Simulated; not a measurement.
# CrTe2 (P-3m1): from the first guess to the electronic structure, part 2 of 3

What volume does CrTe2 (P-3m1) take, and is it a metal or an insulator at this level? The pressure is brought towards zero step by step, and the electronic structure follows.

DFT PBE, scalar-relativistic, plane waves, PAW. The steps go on from the part before. The runs add the D3(BJ) dispersion term to the functional named. Spin polarisation is switched off on purpose; where the compound carries moments, volume, stiffness and gap are then not the real material's.

## 3. Full relaxation once more, on the mesh of the new cell

The input, input.yaml:

```yaml
crystal:
  lattice:
    - [3.5376762402, 0.0, 0.0]
    - [-1.7688381201, 3.0637174943, 0.0]
    - [0.0, 0.0, 6.2257861386]
  atoms:
    - { symbol: Cr, position: [0.0, 0.0, 0.5] }
    - { symbol: Te, position: [0.3333333333, 0.6666666667, 0.2349314202] }
    - { symbol: Te, position: [0.6666666667, 0.3333333333, 0.7650685798] }
basis:
  ecutwfc: 420
  ecutrho_ratio: 4
kpoints:
  mp_grid: { grid: [12, 12, 6] }
hamiltonian:
  xc: pbe
  dispersion: d3bj
scf:
  occupations: { method: gaussian, width: 0.05 }
output:
  forces: true
  stress: true
  eigenvalues: true
relax:
  f_tol: 0.01
  max_steps: 30
  cell: { stress_tol: 0.04 }
```

On the command line:

```
> dft run input.yaml --threads 1 --pin off --max-ram 2560MiB --backend cpu --events-out ev --progress --plain --runs-dir out
```

Output:

```text
Warning: RAYON_NUM_THREADS=1 ignored (pool sized by the plan → 1); use --threads N
Engine: dft, x86_64-unknown-linux-gnu
Pseudopotentials: kind: paw
Pseudopotential: Cr, paw, valence charge 14, recommended cutoff 420 eV (normal), Cr.paw
Pseudopotential: Te, paw, valence charge 16, recommended cutoff 420 eV (normal), Te.paw
Functional definition: PBE
  parameter kappa = 0.804
  parameter beta = 0.06672455060314922
  exchange = pbe_x(kappa = kappa, mu = beta*pi^2/3)
  correlation = pbe_c(beta = beta)
Crystal: 3 atoms, lattice volume = 67.478 Å³
Basis set: ecut = 420 eV, 1299 PW (Γ), exchange–correlation on 48×48×90 points (8 copies of the dense FFT grid, shifted against one another)
Bands: 28, of which v1, the nominal top of the filled ones, is band 23 counted from 1 (22 counted from 0)
Symmetry: 12 space group operations
Space group: P-3m1 (ITA 164), of the structure as read, at distance tolerance 4.1e-5 Å
k-points: 100 of 864
Non-local potential: Cr, projectors of the file, l = 0: 3, l = 1: 2, l = 2: 3, l = 3: 1
Non-local potential: Te, projectors of the file, l = 0: 2, l = 1: 2, l = 2: 2, l = 3: 2
PAW form: soft (Blöchl's): semilocal exchange-correlation on the pseudo side does not see the compensation charge
PAW one-centre angular grid: Cr, 590 points (default); XC on 64 Gauss nodes
PAW one-centre angular grid: Te, 590 points (default); XC on 64 Gauss nodes
Initial density: superposition of atomic densities (neutral atoms: chi_scale 0, normalization atom), corrected by the library's trained network
Initial wavefunctions: pseudopotential atomic-orbital guess
Functional: x = pbe(κ = 0.804, μ = 0.2195149727645171), c = pbe(β = 0.06672455060314922)
SCF iter   1: F=—  HF=-17339.242983 eV  |F-HF|=—  |Δ(HF+E_count)|=         —  Δρ=4.47e-3  dr2=5.10e-3  ethr=1.77e-3  ⟨swp⟩=5.9  Hψ=11708  notcnv=0
preconditioner: auto → Kerker (q_TF=auto, 2.560 Å⁻¹)  [metal: Δε(μ)=0.029 eV  Ē_g=6.806 eV  σ=0.050 eV  W_gap=0.31  n_scr=22 (ndim 8)  ℏωp=19.2 eV  f_vac=0.006  D(μ)=2.81/eV (n_scr^D=22)]
SCF iter   2: F=—  HF=-17339.243044 eV  |F-HF|=—  |Δ(HF+E_count)|=   6.06e-5  Δρ=1.93e-3  dr2=2.24e-3  ethr=1.11e-5  ⟨swp⟩=2.0  Hψ=4052  notcnv=0  defer=3
SCF iter   3: F=—  HF=-17339.243124 eV  |F-HF|=—  |Δ(HF+E_count)|=   7.98e-5  Δρ=1.33e-3  dr2=1.10e-3  ethr=4.86e-6  ⟨swp⟩=1.0  Hψ=2750  notcnv=0  defer=3
SCF iter   4: F=—  HF=-17339.243091 eV  |F-HF|=—  |Δ(HF+E_count)|=   3.23e-5  Δρ=3.30e-4  dr2=2.15e-4  ethr=2.40e-6  ⟨swp⟩=2.0  Hψ=3313  notcnv=0  defer=3
SCF iter   5: F=—  HF=-17339.243070 eV  |F-HF|=—  |Δ(HF+E_count)|=   2.16e-5  Δρ=9.39e-5  dr2=1.56e-5  ethr=4.68e-7  ⟨swp⟩=2.0  Hψ=3266  notcnv=0  defer=3
SCF iter   6: F=—  HF=-17339.243086 eV  |F-HF|=—  |Δ(HF+E_count)|=   1.59e-5  Δρ=3.51e-5  dr2=1.02e-6  ethr=3.39e-8  ⟨swp⟩=2.0  Hψ=3459  notcnv=0  defer=3
SCF iter   7: F=-17339.243086 eV  HF=-17339.243086 eV  |F-HF|=3.06e-8  |Δ(HF+E_count)|=   5.96e-7  Δρ=8.15e-6  dr2=5.94e-8  ethr=2.17e-10  ⟨swp⟩=5.9  Hψ=12052  notcnv=0
WARN: dispersion: an atom stands within reach of a switch of its C6 between two reference coordination numbers of its element: through that C6 alone, e_disp changes by 0.025 eV or more while the distances to its neighbours run over a stretch of 0.05 Å that contains this geometry (sites counted from 0 in the run's list of atoms or, in a supercell that it derives, in that cell's: here a list of 3) — site 0 (Cr): coordination number 6.153 (about 5.97 to 6.33 with every neighbour 0.05 Å farther or nearer), switch near 6.223 between the references 1.827 (weight 0.99) and 10.619 (weight 0.01), e_disp changing by some 0.26 eV. This is how the published method behaves, and the energy and the forces stay consistent. Where you compare this geometry's total energy with another's, compare their components.e_disp too, and, where the geometries are yours to choose, keep both on one side of the switch, which a site's coordination number tells: a relaxation that ends in reach of it can search the other side under relax.adjacent_minimum: search, except where no move that the cell, the constraints and the symmetry allow carries the atom there
SCF 1 converged in 7 iterations: F = -17339.243086 eV  dr2 = 5.94e-8
relax step   1: F+E_penalty+E_count = -17339.24308627 eV  Δ(F+E_penalty+E_count) = +0.000e0 eV  max|allowed force component| = 3.044e-3 eV/Å  Δτ_max = 0.0000 Å  P = +0.012 GPa  Ω = 67.478 Å³  (7 SCF iters, dr2 threshold 1.00e-7 eV, accepted)
Crystal: 3 atoms, lattice volume = 67.494 Å³
Initial density: handed on by an earlier stage of this run
Initial wavefunctions: those handed on with the density
iter 1 solved again at ethr=4.06e-8 eV; its pass at ethr=3.10e-3 eV (dr2=1.87e-5 eV) is discarded
SCF iter   1: F=—  HF=-17339.243082 eV  |F-HF|=—  |Δ(HF+E_count)|=         —  Δρ=1.74e-4  dr2=1.52e-5  ethr=4.06e-8  ⟨swp⟩=2.8  Hψ=13994  notcnv=0
preconditioner: auto → Kerker (q_TF=auto, 2.559 Å⁻¹)  [metal: Δε(μ)=0.004 eV  Ē_g=6.804 eV  σ=0.050 eV  W_gap=0.05  n_scr=22 (ndim 8)  ℏωp=19.2 eV  f_vac=0.007  D(μ)=3.01/eV (n_scr^D=22)]
SCF iter   2: F=—  HF=-17339.243088 eV  |F-HF|=—  |Δ(HF+E_count)|=   6.62e-6  Δρ=9.16e-5  dr2=4.91e-6  ethr=3.30e-8  ⟨swp⟩=1.0  Hψ=2801  notcnv=0
SCF iter   3: F=—  HF=-17339.243087 eV  |F-HF|=—  |Δ(HF+E_count)|=   9.64e-7  Δρ=5.44e-5  dr2=2.26e-6  ethr=1.07e-8  ⟨swp⟩=1.1  Hψ=2808  notcnv=0
SCF iter   4: F=—  HF=-17339.243087 eV  |F-HF|=—  |Δ(HF+E_count)|=   6.42e-7  Δρ=1.09e-5  dr2=1.04e-7  ethr=4.92e-9  ⟨swp⟩=2.0  Hψ=3670  notcnv=0
iter 5 did not close the SCF: its close was put off for the readings that it lacked (scf_convergence_deferred on its scf_iter line)
SCF iter   5: F=-17339.243087 eV  HF=-17339.243087 eV  |F-HF|=1.57e-9  |Δ(HF+E_count)|=   5.14e-9  Δρ=3.12e-6  dr2=1.02e-8  ethr=2.26e-10  ⟨swp⟩=2.4  Hψ=4071  notcnv=0
SCF iter   6: F=-17339.243087 eV  HF=-17339.243087 eV  |F-HF|=7.28e-11  |Δ(HF+E_count)|=  9.06e-10  Δρ=6.78e-7  dr2=6.67e-10  ethr=2.23e-11  ⟨swp⟩=3.7  Hψ=10735  notcnv=0
WARN: dispersion: an atom stands within reach of a switch of its C6 between two reference coordination numbers of its element: through that C6 alone, e_disp changes by 0.025 eV or more while the distances to its neighbours run over a stretch of 0.05 Å that contains this geometry (sites counted from 0 in the run's list of atoms or, in a supercell that it derives, in that cell's: here a list of 3) — site 0 (Cr): coordination number 6.156 (about 5.98 to 6.33 with every neighbour 0.05 Å farther or nearer), switch near 6.223 between the references 1.827 (weight 0.99) and 10.619 (weight 0.01), e_disp changing by some 0.25 eV. This is how the published method behaves, and the energy and the forces stay consistent. Where you compare this geometry's total energy with another's, compare their components.e_disp too, and, where the geometries are yours to choose, keep both on one side of the switch, which a site's coordination number tells: a relaxation that ends in reach of it can search the other side under relax.adjacent_minimum: search, except where no move that the cell, the constraints and the symmetry allow carries the atom there
SCF 2 converged in 6 iterations: F = -17339.243087 eV  dr2 = 6.67e-10
relax step   2: F+E_penalty+E_count = -17339.24308673 eV  Δ(F+E_penalty+E_count) = -4.569e-7 eV  max|allowed force component| = 1.626e-2 eV/Å  Δτ_max = 0.0006 Å  P = +0.249 GPa  Ω = 67.494 Å³  energy of the carried Pulay correction = -4.036e-6 eV  (6 SCF iters, dr2 threshold 1.85e-8 eV, accepted)
Crystal: 3 atoms, lattice volume = 68.122 Å³
Basis set: ecut = 420 eV, 1323 PW (Γ), exchange–correlation on 48×48×90 points (8 copies of the dense FFT grid, shifted against one another)
iter 1 solved again at ethr=1.33e-5 eV; its pass at ethr=3.10e-3 eV (dr2=6.13e-3 eV) is discarded
SCF iter   1: F=—  HF=-17339.239890 eV  |F-HF|=—  |Δ(HF+E_count)|=         —  Δρ=2.06e-3  dr2=5.39e-3  ethr=1.33e-5  ⟨swp⟩=1.5  Hψ=13946  notcnv=0
preconditioner: auto → Kerker (q_TF=auto, 2.555 Å⁻¹)  [metal: Δε(μ)=0.030 eV  Ē_g=6.764 eV  σ=0.050 eV  W_gap=0.32  n_scr=22 (ndim 8)  ℏωp=19.1 eV  f_vac=0.007  D(μ)=3.02/eV (n_scr^D=22)]
SCF iter   2: F=—  HF=-17339.239555 eV  |F-HF|=—  |Δ(HF+E_count)|=   3.35e-4  Δρ=1.10e-3  dr2=1.97e-3  ethr=1.17e-5  ⟨swp⟩=1.0  Hψ=2800  notcnv=0
SCF iter   3: F=—  HF=-17339.239435 eV  |F-HF|=—  |Δ(HF+E_count)|=   1.20e-4  Δρ=7.03e-4  dr2=2.41e-4  ethr=4.27e-6  ⟨swp⟩=1.0  Hψ=2801  notcnv=0
SCF iter   4: F=—  HF=-17339.239372 eV  |F-HF|=—  |Δ(HF+E_count)|=   6.35e-5  Δρ=1.30e-4  dr2=2.54e-5  ethr=5.24e-7  ⟨swp⟩=1.4  Hψ=2881  notcnv=0
SCF iter   5: F=—  HF=-17339.239379 eV  |F-HF|=—  |Δ(HF+E_count)|=   7.10e-6  Δρ=6.05e-5  dr2=2.98e-6  ethr=5.52e-8  ⟨swp⟩=2.0  Hψ=3519  notcnv=0
SCF iter   6: F=—  HF=-17339.239379 eV  |F-HF|=—  |Δ(HF+E_count)|=   3.49e-7  Δρ=1.44e-5  dr2=4.65e-7  ethr=6.49e-9  ⟨swp⟩=2.0  Hψ=3369  notcnv=0
SCF iter   7: F=-17339.239379 eV  HF=-17339.239379 eV  |F-HF|=8.73e-9  |Δ(HF+E_count)|=   3.04e-8  Δρ=4.99e-6  dr2=3.37e-8  ethr=4.42e-10  ⟨swp⟩=6.1  Hψ=11059  notcnv=0
WARN: dispersion: an atom stands within reach of a switch of its C6 between two reference coordination numbers of its element: through that C6 alone, e_disp changes by 0.025 eV or more while the distances to its neighbours run over a stretch of 0.05 Å that contains this geometry (sites counted from 0 in the run's list of atoms or, in a supercell that it derives, in that cell's: here a list of 3) — site 0 (Cr): coordination number 6.138 (about 5.95 to 6.32 with every neighbour 0.05 Å farther or nearer), switch near 6.223 between the references 1.827 (weight 1.00) and 10.619 (weight 0.00), e_disp changing by some 0.25 eV. This is how the published method behaves, and the energy and the forces stay consistent. Where you compare this geometry's total energy with another's, compare their components.e_disp too, and, where the geometries are yours to choose, keep both on one side of the switch, which a site's coordination number tells: a relaxation that ends in reach of it can search the other side under relax.adjacent_minimum: search, except where no move that the cell, the constraints and the symmetry allow carries the atom there
SCF 3 converged in 7 iterations: F = -17339.239379 eV  dr2 = 3.37e-8
relax step   3: F+E_penalty+E_count = -17339.23937932 eV  Δ(F+E_penalty+E_count) = +3.707e-3 eV  max|allowed force component| = 2.030e-1 eV/Å  Δτ_max = 0.0001 Å  P = -1.556 GPa  Ω = 68.122 Å³  energy of the carried Pulay correction = -1.497e-4 eV  (7 SCF iters, dr2 threshold 2.03e-7 eV, rejected (line search))
[... 16 lines left out ...]
relax step   4: F+E_penalty+E_count = -17339.24308792 eV  Δ(F+E_penalty+E_count) = -1.189e-6 eV  max|allowed force component| = 1.507e-3 eV/Å  Δτ_max = 0.0015 Å  P = -0.067 GPa  Ω = 67.600 Å³  energy of the carried Pulay correction = -2.848e-5 eV  (11 SCF iters, accepted)
[... 11 lines left out ...]
relax step   5: F+E_penalty+E_count = -17339.24310581 eV  Δ(F+E_penalty+E_count) = -1.789e-5 eV  max|allowed force component| = 6.708e-4 eV/Å  Δτ_max = 0.0009 Å  P = -0.006 GPa  Ω = 67.553 Å³  energy of the carried Pulay correction = -1.754e-5 eV  (6 SCF iters, dr2 threshold 1.28e-8 eV, accepted)
Initial wavefunctions: pseudopotential atomic-orbital guess (no wavefunctions were taken with the density)
iter 1 solved again at ethr=8.88e-8 eV; its pass at ethr=3.10e-3 eV (dr2=4.09e-5 eV) is discarded
SCF iter   1: F=—  HF=-17339.243017 eV  |F-HF|=—  |Δ(HF+E_count)|=         —  Δρ=1.24e-4  dr2=2.18e-7  ethr=8.88e-8  ⟨swp⟩=3.9  Hψ=18791  notcnv=0
SCF iter   2: F=—  HF=-17339.243098 eV  |F-HF|=—  |Δ(HF+E_count)|=   8.12e-5  Δρ=6.31e-5  dr2=5.61e-8  ethr=4.74e-10  ⟨swp⟩=2.5  Hψ=4449  notcnv=0
SCF iter   3: F=—  HF=-17339.243123 eV  |F-HF|=—  |Δ(HF+E_count)|=   2.49e-5  Δρ=2.55e-6  dr2=2.14e-9  ethr=1.22e-10  ⟨swp⟩=1.1  Hψ=2811  notcnv=0
SCF iter   4: F=—  HF=-17339.243123 eV  |F-HF|=—  |Δ(HF+E_count)|=   1.24e-9  Δρ=3.35e-7  dr2=1.46e-10  ethr=4.65e-12  ⟨swp⟩=1.4  Hψ=3089  notcnv=0
SCF iter   5: F=—  HF=-17339.243123 eV  |F-HF|=—  |Δ(HF+E_count)|=  1.46e-11  Δρ=2.26e-7  dr2=7.73e-11  ethr=1.00e-12  ⟨swp⟩=1.1  Hψ=2805  notcnv=0
iter 6 did not close the SCF: its close was put off for the readings that it lacked (scf_convergence_deferred on its scf_iter line)
SCF iter   6: F=-17339.243123 eV  HF=-17339.243123 eV  |F-HF|=7.28e-12  |Δ(HF+E_count)|=  2.91e-11  Δρ=1.49e-7  dr2=1.39e-11  ethr=1.00e-12  ⟨swp⟩=1.0  Hψ=2800  notcnv=0
SCF iter   7: F=-17339.243123 eV  HF=-17339.243123 eV  |F-HF|=0.00e0  |Δ(HF+E_count)|=  3.64e-12  Δρ=3.30e-8  dr2=5.66e-13  ethr=1.00e-12  ⟨swp⟩=5.2  Hψ=12210  notcnv=0
WARN: dispersion: an atom stands within reach of a switch of its C6 between two reference coordination numbers of its element: through that C6 alone, e_disp changes by 0.025 eV or more while the distances to its neighbours run over a stretch of 0.05 Å that contains this geometry (sites counted from 0 in the run's list of atoms or, in a supercell that it derives, in that cell's: here a list of 3) — site 0 (Cr): coordination number 6.153 (about 5.97 to 6.33 with every neighbour 0.05 Å farther or nearer), switch near 6.223 between the references 1.827 (weight 0.99) and 10.619 (weight 0.01), e_disp changing by some 0.25 eV. This is how the published method behaves, and the energy and the forces stay consistent. Where you compare this geometry's total energy with another's, compare their components.e_disp too, and, where the geometries are yours to choose, keep both on one side of the switch, which a site's coordination number tells: a relaxation that ends in reach of it can search the other side under relax.adjacent_minimum: search, except where no move that the cell, the constraints and the symmetry allow carries the atom there
SCF 6 converged in 7 iterations: F = -17339.243123 eV  dr2 = 5.66e-13
relax step   6: F+E_penalty+E_count = -17339.24312282 eV  Δ(F+E_penalty+E_count) = -1.701e-5 eV  max|allowed force component| = 6.702e-4 eV/Å  Δτ_max = 0.0000 Å  P = -0.006 GPa  Ω = 67.553 Å³  stress off target by 6.73e-3 GPa  SCF on the basis re-selected at this cell (its energy is not comparable with the rows above)  (7 SCF iters)
basis re-selected at this cell: Δ(F+E_penalty+E_count) = -1.701e-5 eV, ΔP = +0.000 GPa vs the last step (what re-selecting the basis moved, of the pressure what is left beyond the Pulay correction that the steps carried, after the strain that the cell walked since its last selection, with what the two solves' SCF thresholds leave and, on support functions, any second-order correction that the steps lacked; it is no measure of the basis error at this ecutwfc). This SCF's stress stands 6.73e-3 GPa from its target on what of the cell is left free (relax.cell.stress_tol is 4.00e-2 GPa) and its largest allowed force component is 6.70e-4 eV/Å (relax.f_tol is 1.00e-2 eV/Å): within both
SCF converged after 7 iterations
Free energy (F): -17339.243123 eV
Harris-Foulkes:  -17339.243123 eV  (|F-HF|=0.00e0)
Internal energy: -17339.239363 eV  (E = F + TS)
E sigma→0 (E₀):  -17339.241243 eV
Entropy (-TS):   -0.003760 eV (-1.253 meV/atom)
Fermi energy:    13.011838 eV
--- Per-component energies (eV) ---
  E_band       = -632.701944
  E_kinetic    = 707.270703
  E_local      = -3907.675455  (includes V_loc(G=0)·N_el)
  E_nonlocal   = -539.573369
  E_hartree    = 2248.497775
  E_xc         = -389.086640
  E_vxc        = -387.664837  (∫ρ·V_xc dr)
  E_paw        = -10521.462597  (= ΣΔE_a)
  E_vpaw       = -1002.054569  (= ΣTr[D̂ρ^β])
  E_aug_tail   = 0.000001  (compensation charges beyond the density's cutoff)
  E_ewald      = -4935.460484
  E_disp       = -1.749295  (pairwise vdW)
  E_smearing   = -0.003760  (= −TS)
  E_closure    = -0.000000  (closes the sum)
  Σ components = -17339.243123   (vs F -17339.243123, Δ=0.00e0)
--- Forces (eV/Å), atoms counted from 1 ---
  atom   1  Cr     0.00000000     0.00000000     0.00000000
  atom   2  Te    -0.00000000    -0.00000000     0.00067025
  atom   3  Te     0.00000000     0.00000000    -0.00067025
  max |Σ_I F_I| component: 2.31e-18 eV/Å
--- Stress (GPa, compression-positive) ---
       -0.006725       0.000000      -0.000000
        0.000000      -0.006725      -0.000000
        0.000000      -0.000000      -0.003500
  P = ⅓ Tr σ = -0.0056 GPa (-0.056 kbar)
--- Band table (eV; the first three rows and the last of 100) ---
  k-point 0: bands = ["-58.7639", "-30.1804", "-30.1804", "-30.0735", "-24.1620", "-24.1620", "-24.1582", "-24.1582", "-24.1167", "-24.1167", "-24.1066", "-24.1066", "-24.1008", "-24.0960", "-0.7362", "1.1783", "6.4864", "10.8198", "10.8198", "12.2418", "12.3790", "12.3790", "13.5377", "14.5320", "14.5320", "15.8310", "15.8310", "18.7060"]
  k-point 1: bands = ["-58.7639", "-30.1804", "-30.1804", "-30.0736", "-24.1618", "-24.1618", "-24.1583", "-24.1583", "-24.1161", "-24.1161", "-24.1073", "-24.1073", "-24.1005", "-24.0964", "-0.6476", "0.9779", "6.8662", "10.8342", "10.8342", "11.8316", "12.3771", "12.3771", "13.3397", "14.4035", "14.4035", "15.9889", "15.9889", "18.7900"]
  k-point 2: bands = ["-58.7639", "-30.1804", "-30.1804", "-30.0736", "-24.1614", "-24.1614", "-24.1586", "-24.1586", "-24.1144", "-24.1144", "-24.1093", "-24.1093", "-24.0996", "-24.0972", "-0.3891", "0.5215", "7.8467", "10.6612", "10.8638", "10.8638", "12.3734", "12.3734", "13.1803", "14.1966", "14.1966", "16.2603", "16.2603", "19.0251"]
  k-point 99: bands = ["-58.7621", "-30.1969", "-30.1969", "-30.0729", "-24.1501", "-24.1498", "-24.1498", "-24.1473", "-24.1165", "-24.1159", "-24.1159", "-24.1140", "-24.0856", "-24.0856", "2.2005", "2.2005", "7.9190", "7.9190", "8.3326", "8.7254", "10.7116", "10.7116", "12.9344", "12.9344", "13.0234", "15.2991", "15.2991", "18.3906"]
--- Relaxed structure (5 steps of the walk, 4 accepted, 1 SCFs on fresh bases) ---
  F+E_penalty+E_count = -17339.24312282 eV   max|allowed force component| = 6.702e-4 eV/Å   (the final SCF, on the basis selected at the relaxed cell)
  cell:  # Å, volume = 67.5526 Å³
    - [3.5361535473019328, 1.1156988314409151e-34, -5.578494157204576e-35]
    - [-1.7680767736509664, 3.0623988036459315, 3.543998488195233e-32]
    - [-3.1906300925139095e-33, 7.176463377315902e-32, 6.238059037640213]
  atoms:
    - { symbol: Cr, position: [-6.308864320108441e-36, 0.0, 0.49999999999999994] }
    - { symbol: Te, position: [0.33333333333333326, 0.6666666666666665, 0.23511332433544344] }
    - { symbol: Te, position: [0.6666666666666665, 0.33333333333333326, 0.7648866756645566] }
```

Wall time 71 s (1 thread of AMD EPYC 7R43 (Zen 3), shared host); peak memory 0.52 GiB.

The steps of the relaxation:

```
step  energy from step 1 (meV/atom)  largest force component (eV/Å)  pressure (GPa)  volume (Å³/atom)
   1                            0.0                           0.003            0.01            22.493
   2                            0.0                           0.016            0.25            22.498
   3                            1.2                           0.203           -1.56            22.707
   4                            0.0                           0.002           -0.07            22.533
   5                            0.0                           0.001           -0.01            22.518
   6                            0.0                           0.001           -0.01            22.518
```

Step 1 is the start. Step 3 was tried and not accepted. Step 6 repeats the geometry before it on a plane-wave basis chosen anew for the final cell, which leaves the energy as it was. The run keeps the 12 symmetry operations that it found, so it can't reach a distortion that breaks them.

Read off: volume 22.518 Å³/atom, pressure -0.01 GPa, a metal on this mesh.

## 4. The cell, before and after

How the cell compares, before and after:

| cell as typed | before | after | change |
| --- | --- | --- | --- |
| a (Å) | 3.863 | 3.536 | -8.5 % |
| b (Å) | 3.863 | 3.536 | -8.5 % |
| c (Å) | 6.200 | 6.238 | +0.6 % |
| volume (Å³/atom) | 26.710 | 22.518 | -15.7 % |
| shortest distance (Å) | 2.709 | 2.626 | -3.0 % |
| space group | P-3m1 | P-3m1 | same |

(Continued in part 3 of 3.)
